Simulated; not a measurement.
# TiRh: further runs on a relaxed guess, part 2 of 2

Aim: for this structure of TiRh, measure the bulk modulus from energies at several volumes.

DFT PBE, scalar-relativistic, plane waves, PAW. The steps go on from the part before.

### Step 9. Point at V/V0 = 0.91

input.yaml reads:

```yaml
crystal:
  lattice:
    - [3.0818644246, 0.0, 0.0]
    - [0.0, 3.0818644246, 0.0]
    - [0.0, 0.0, 2.8798770779]
  atoms:
    - { symbol: Ti, position: [0.5, 0.5, 0.5] }
    - { symbol: Rh, position: [0.0, 0.0, 0.0] }
basis:
  ecutwfc: 420
kpoints:
  mp_grid: { grid: [18, 18, 18] }
hamiltonian:
  xc: pbe
scf:
  occupations: { method: gaussian, width: 0.1 }
output:
  forces: true
  stress: true
  eigenvalues: true
  write_density: true
  write_potential: true
  elf: true
  volumetric_format: npy
relax:
  adjacent_minimum: "off"
  f_tol: 0.01
  max_steps: 30
  cell: { stress_tol: 0.1, fix: [volume] }
```

Launch:

```sh
$ dft run input.yaml --threads 1 --pin off --max-ram 2560MiB --backend cpu --events-out ev --progress --plain --runs-dir out
```

What it wrote:

```text
[... 51 lines left out ...]
SCF 2 converged in 7 iterations: F = -8903.847551 eV  dr2 = 2.03e-16
relax step   2: F+E_penalty+E_count = -8903.84755093 eV  Δ(F+E_penalty+E_count) = -1.655e-10 eV  max|allowed force component| = 2.564e-30 eV/Å  Δτ_max = 0.0000 Å  P = +21.843 GPa  Ω = 27.353 Å³  fix = [volume]  reactions: volume +21.843 GPa  stress off target by 6.59e-2 GPa on what of the cell is left free  SCF on the basis re-selected at this cell (its energy is not comparable with the rows above)  (7 SCF iters)
basis re-selected at this cell: Δ(F+E_penalty+E_count) = -1.655e-10 eV, ΔP = +0.000 GPa vs the last step (what re-selecting the basis moved, of the pressure what is left beyond the Pulay correction that the steps carried, after the strain that the cell walked since its last selection, with what the two solves' SCF thresholds leave and, on support functions, any second-order correction that the steps lacked; it is no measure of the basis error at this ecutwfc). This SCF's stress stands 6.59e-2 GPa from its target on what of the cell is left free (relax.cell.stress_tol is 1.00e-1 GPa) and its largest allowed force component is 2.56e-30 eV/Å (relax.f_tol is 1.00e-2 eV/Å): within both
SCF converged after 7 iterations
Free energy (F): -8903.847551 eV
Harris-Foulkes:  -8903.847551 eV  (|F-HF|=1.82e-12)
Internal energy: -8903.836459 eV  (E = F + TS)
E sigma→0 (E₀):  -8903.842005 eV
Entropy (-TS):   -0.011092 eV (-5.546 meV/atom)
Fermi energy:    20.647687 eV
--- Per-component energies (eV) ---
  E_band       = -204.064259
  E_kinetic    = 852.506430
  E_local      = -2317.070697  (includes V_loc(G=0)·N_el)
  E_nonlocal   = 362.032684
  E_hartree    = 872.760617
  E_xc         = -322.395951
  E_vxc        = -404.609071  (∫ρ·V_xc dr)
  E_paw        = -4634.781719  (= ΣΔE_a)
  E_vpaw       = -442.445834  (= ΣTr[D̂ρ^β])
  E_aug_tail   = 0.000994  (compensation charges beyond the density's cutoff)
  E_ewald      = -3716.888816
  E_smearing   = -0.011092  (= −TS)
  E_closure    = 0.000000  (closes the sum)
  Σ components = -8903.847551   (vs F -8903.847551, Δ=0.00e0)
--- Forces (eV/Å), atoms counted from 1 ---
  atom   1  Ti     0.00000000    -0.00000000     0.00000000
  atom   2  Rh    -0.00000000    -0.00000000     0.00000000
  max |Σ_I F_I| component: 3.55e-30 eV/Å
--- Stress (GPa, compression-positive) ---
       21.810461       0.000000       0.000000
        0.000000      21.810461       0.000000
        0.000000       0.000000      21.909244
  P = ⅓ Tr σ = 21.8434 GPa (218.434 kbar)
--- Band table (eV; the first three rows and the last of 550) ---
  k-point 0: bands = ["-58.4805", "-36.7436", "-26.3624", "-26.3624", "-26.3153", "-12.9054", "-12.9054", "-12.8057", "12.7373", "14.7320", "14.8128", "17.6902", "18.2441", "18.2441", "21.1287", "21.8603", "23.4381", "23.4381", "23.5138"]
  k-point 1: bands = ["-58.4800", "-36.7423", "-26.3617", "-26.3617", "-26.3210", "-12.9049", "-12.9049", "-12.8190", "12.8109", "14.7655", "14.8699", "17.7122", "18.2180", "18.2180", "21.1672", "21.8034", "23.2986", "23.2986", "23.4788"]
  k-point 2: bands = ["-58.4786", "-36.7388", "-26.3597", "-26.3597", "-26.3375", "-12.9034", "-12.9034", "-12.8571", "13.0273", "14.8649", "15.0368", "17.7770", "18.1440", "18.1440", "21.2796", "21.6368", "22.9395", "22.9395", "23.3768"]
  k-point 549: bands = ["-58.4515", "-36.6554", "-26.4953", "-26.4269", "-26.4269", "-13.1865", "-13.0844", "-13.0844", "16.0988", "16.0988", "16.4276", "18.5122", "18.5122", "18.8701", "19.6659", "20.0256", "23.2347", "23.5460", "29.8005"]
--- Relaxed structure (1 steps of the walk, 1 accepted, 1 SCFs on fresh bases) ---
  F+E_penalty+E_count = -8903.84755093 eV   max|allowed force component| = 2.564e-30 eV/Å   (the final SCF, on the basis selected at the relaxed cell)
  cell:  # Å, volume = 27.3528 Å³
    - [3.0818644246, 0.0, 0.0]
    - [0.0, 3.0818644246, 0.0]
    - [0.0, 0.0, 2.8798770779]
  atoms:
    - { symbol: Ti, position: [0.5, 0.5, 0.5] }
    - { symbol: Rh, position: [0.0, 0.0, 0.0] }
```

Wall time 39 s (1 thread of Arm Neoverse V1, shared host); peak memory 0.55 GiB.

Density in a lattice plane of the grid's cell (edges 3.08 and 2.88 Å, at 0.000 of the third edge), which holds Rh.

Values in e/Å³, 12 rows by 12 columns:
```
12.49 10.18  5.61  1.82  0.59  0.32  0.27  0.32  0.59  1.82  5.61 10.18
 7.35  6.03  3.31  1.11  0.47  0.29  0.25  0.29  0.47  1.11  3.31  6.03
 2.95  2.38  1.34  0.60  0.35  0.26  0.23  0.26  0.35  0.60  1.34  2.38
 0.78  0.68  0.52  0.36  0.27  0.23  0.21  0.23  0.27  0.36  0.52  0.68
 0.41  0.38  0.33  0.28  0.24  0.21  0.19  0.21  0.24  0.28  0.33  0.38
 0.33  0.32  0.29  0.26  0.22  0.20  0.19  0.20  0.22  0.26  0.29  0.32
 0.41  0.38  0.33  0.28  0.24  0.21  0.19  0.21  0.24  0.28  0.33  0.38
 0.78  0.68  0.52  0.36  0.27  0.23  0.21  0.23  0.27  0.36  0.52  0.68
 2.95  2.38  1.34  0.60  0.35  0.26  0.23  0.26  0.35  0.60  1.34  2.38
 7.35  6.03  3.31  1.11  0.47  0.29  0.25  0.29  0.47  1.11  3.31  6.03
12.49 10.18  5.61  1.82  0.59  0.32  0.27  0.32  0.59  1.82  5.61 10.18
15.14 12.16  6.69  2.21  0.66  0.33  0.27  0.33  0.66  2.21  6.69 12.16
```
Columns run along the first of these edges and rows up along the second, over one cell in 12 and 12 even steps from the bottom left corner. Atoms in the plane (fractional): Rh at (0.00, 0.00).

ELF in the same plane.

Values, 12 rows by 12 columns:
```
0.77 0.76 0.66 0.43 0.25 0.28 0.35 0.28 0.25 0.43 0.66 0.76
0.70 0.68 0.56 0.35 0.26 0.32 0.37 0.32 0.26 0.35 0.56 0.68
0.49 0.46 0.37 0.28 0.30 0.36 0.38 0.36 0.30 0.28 0.37 0.46
0.24 0.24 0.24 0.29 0.34 0.36 0.35 0.36 0.34 0.29 0.24 0.24
0.25 0.27 0.31 0.37 0.37 0.33 0.30 0.33 0.37 0.37 0.31 0.27
0.33 0.35 0.38 0.41 0.38 0.31 0.27 0.31 0.38 0.41 0.38 0.35
0.25 0.27 0.31 0.37 0.37 0.33 0.30 0.33 0.37 0.37 0.31 0.27
0.24 0.24 0.24 0.29 0.34 0.36 0.35 0.36 0.34 0.29 0.24 0.24
0.49 0.46 0.37 0.28 0.30 0.36 0.38 0.36 0.30 0.28 0.37 0.46
0.70 0.68 0.56 0.35 0.26 0.32 0.37 0.32 0.26 0.35 0.56 0.68
0.77 0.76 0.66 0.43 0.25 0.28 0.35 0.28 0.25 0.43 0.66 0.76
0.77 0.77 0.69 0.46 0.25 0.27 0.33 0.27 0.25 0.46 0.69 0.77
```
Columns run along the first of these edges and rows up along the second, over one cell in 12 and 12 even steps from the bottom left corner. Atoms in the plane (fractional): Rh at (0.00, 0.00).

Both are smooth fields of the valence electrons: close to the nuclei they are not physical.

### Step 10. The cell scaled to 1.10 of its volume

input.yaml: that of step 9 with these lines changed.

```diff
@@ -2,5 +2,5 @@
   lattice:
-    - [3.0818644246, 0.0, 0.0]
-    - [0.0, 3.0818644246, 0.0]
-    - [0.0, 0.0, 2.8798770779]
+    - [3.2872417298, 0.0, 0.0]
+    - [0.0, 3.2872417298, 0.0]
+    - [0.0, 0.0, 3.0597716774]
   atoms:
@@ -20,6 +20,2 @@
   eigenvalues: true
-  write_density: true
-  write_potential: true
-  elf: true
-  volumetric_format: npy
 relax:
```

Launch:

```sh
$ dft run input.yaml --threads 1 --pin off --max-ram 2560MiB --backend cpu --events-out ev --progress --plain --runs-dir out
```

What it wrote, shortened:

```text
[...]
relax step   2: F+E_penalty+E_count = -8903.86900324 eV  Δ(F+E_penalty+E_count) = -3.114e-9 eV  max|allowed force component| = 6.942e-29 eV/Å  Δτ_max = 0.0000 Å  P = -14.486 GPa  Ω = 33.064 Å³  fix = [volume]  reactions: volume -14.486 GPa  stress off target by 5.28e-2 GPa on what of the [...]
SCF converged after 7 iterations
Free energy (F): -8903.869003 eV
[...]
E sigma→0 (E₀):  -8903.862269 eV
Entropy (-TS):   -0.013469 eV (-6.735 meV/atom)
Fermi energy:    16.367798 eV
[...]
--- Forces (eV/Å), atoms counted from 1 ---
  atom   1  Ti    -0.00000000    -0.00000000    -0.00000000
  atom   2  Rh     0.00000000     0.00000000     0.00000000
[...]
--- Stress (GPa, compression-positive) ---
      -14.459653      -0.000000      -0.000000
       -0.000000     -14.459653      -0.000000
       -0.000000      -0.000000     -14.538892
  P = ⅓ Tr σ = -14.4861 GPa (-144.861 kbar)
--- Band table (eV; the first three rows and the last of 550) ---
  k-point 0: bands = ["-62.2388", "-41.3142", "-30.1016", "-30.1016", "-30.0934", "-17.4781", "-17.4781", "-17.4154", "9.3842", "11.8760", "11.9207", "14.0638", "14.5052", "14.5052", "16.7685", "17.3539", "18.5182", "18.5182", "18.5701"]
[...]
--- Relaxed structure (1 steps of the walk, 1 accepted, 1 SCFs on fresh bases) ---
  F+E_penalty+E_count = -8903.86900324 eV   max|allowed force component| = 6.942e-29 eV/Å   (the final SCF, on the basis selected at the relaxed cell)
  cell:  # Å, volume = 33.0638 Å³
    - [3.2872417298, 0.0, 0.0]
    - [0.0, 3.2872417298, 0.0]
    - [0.0, 0.0, 3.0597716774]
  atoms:
    - { symbol: Ti, position: [0.49999999999999994, 0.49999999999999994, 0.5] }
    - { symbol: Rh, position: [0.0, 0.0, 0.0] }
```

Wall time 41 s (1 thread of Arm Neoverse V1, shared host); peak memory 0.58 GiB.

### Step 11. The cell scaled to 0.88 of its volume

input.yaml: that of step 10 with these lines changed.

```diff
@@ -2,5 +2,5 @@
   lattice:
-    - [3.2872417298, 0.0, 0.0]
-    - [0.0, 3.2872417298, 0.0]
-    - [0.0, 0.0, 3.0597716774]
+    - [3.047618652, 0.0, 0.0]
+    - [0.0, 3.047618652, 0.0]
+    - [0.0, 0.0, 2.8478757949]
   atoms:
```

Launch:

```sh
$ dft run input.yaml --threads 1 --pin off --max-ram 2560MiB --backend cpu --events-out ev --progress --plain --runs-dir out
```

What it wrote, shortened:

```text
Warning: RAYON_NUM_THREADS=1 ignored (pool sized by the plan → 1); use --threads N
[...]
[... 4 set-up lines as earlier in the session ...]
[...]
Crystal: 2 atoms, lattice volume = 26.451 Å³
Basis set: ecut = 420 eV, 489 PW (Γ), exchange–correlation on 48×48×40 points (8 copies of the dense FFT grid, shifted against one another)
Bands: 19, of which v1, the nominal top of the filled ones, is band 15 counted from 1 (14 counted from 0)
[... 1 set-up line as earlier in the session ...]
Space group: P4/mmm (ITA 123), of the structure as read, at distance tolerance 3.0e-5 Å
k-points: 550 of 5832
[...]
SCF iter   1: F=—  HF=-8903.697989 eV  |F-HF|=—  |Δ(HF+E_count)|=         —  Δρ=7.78e-3  dr2=1.02e-2  ethr=1.77e-3  ⟨swp⟩=4.2  Hψ=40721  notcnv=0
[...]
        0.000000      31.815024       0.000000
        0.000000       0.000000      31.840511
  P = ⅓ Tr σ = 31.8235 GPa (318.235 kbar)
--- Band table (eV; the first three rows and the last of 550) ---
  k-point 0: bands = ["-57.7456", "-35.8564", "-25.6316", "-25.6316", "-25.5765", "-12.0154", "-12.0154", "-11.9079", "13.4196", "15.2821", "15.3693", "18.4017", "18.9706", "18.9706", "21.9840", "22.7354", "24.4021", "24.4021", "24.4818"]
[...]
--- Relaxed structure (2 steps of the walk, 2 accepted, 1 SCFs on fresh bases) ---
  F+E_penalty+E_count = -8903.69729519 eV   max|allowed force component| = 1.341e-29 eV/Å   (the final SCF, on the basis selected at the relaxed cell)
  cell:  # Å, volume = 26.4510 Å³
    - [3.046136817615912, 4.924857708245792e-35, -6.15607213530724e-36]
    - [4.924857708245792e-35, 3.046136817615912, 1.969943083298317e-34]
    - [-5.752599267724868e-36, 1.8408317656719577e-34, 2.8506472441055872]
  atoms:
    - { symbol: Ti, position: [0.5000000000000001, 0.5000000000000001, 0.5] }
    - { symbol: Rh, position: [8.086391992914362e-36, 6.171346142934881e-38, 4.021529366771898e-87] }
```

Wall time 49 s (1 thread of Arm Neoverse V1, shared host); peak memory 0.54 GiB.

Relaxation path:

| step | E - E(step 1) (eV/cell) | largest force component (eV/Å) | pressure (GPa) | volume (Å³) |
| --- | --- | --- | --- | --- |
| 1 | 0.0000 | 0.0000 | 31.83 | 26.45 |
| 2 | 0.0000 | 0.0000 | 31.82 | 26.45 |
| 3 | 0.0000 | 0.0000 | 31.82 | 26.45 |

Step 1 is the start. Step 3 repeats the geometry before it on a plane-wave basis chosen anew for that cell, so its energy need not be comparable with the rows above.

|  | before | after | change |
| --- | --- | --- | --- |
| a (Å) | 3.048 | 3.046 | 0.0 % |
| b (Å) | 3.048 | 3.046 | 0.0 % |
| c (Å) | 2.848 | 2.851 | +0.1 % |
| volume (Å³/atom) | 13.23 | 13.23 | 0.0 % |
| shortest distance (Å) | 2.583 | 2.583 | 0.0 % |
| space group (0.01 Å) | P4/mmm | P4/mmm | same |

Forces and stress were held to the start's 16 operations: a distortion of lower symmetry was not tested.

### Step 12. Fit of the equation of state

```tsv
volume (Å³/atom)	energy above the lowest point (meV/atom)	pressure (GPa)	gap on the mesh (eV)
13.226	159.7	31.82	0.00
13.676	84.5	21.84	0.00
14.127	35.4	13.36	0.00
14.578	8.3	6.15	0.00
15.029	0.0	0.01	0.00
15.480	7.6	-5.20	0.00
15.931	28.7	-9.62	0.00
16.532	74.4	-14.49	0.00
```

### Step 13. Outcome

The summary covers parts 1 to 2.

```
                     quantity          value
equilibrium volume of the fit  15.03 Å³/atom
                 bulk modulus        188 GPa
      its pressure derivative            4.4
```

**Reading.** The fit puts the minimum at 15.03 Å³/atom with B = 188 GPa and B' = 4.4.
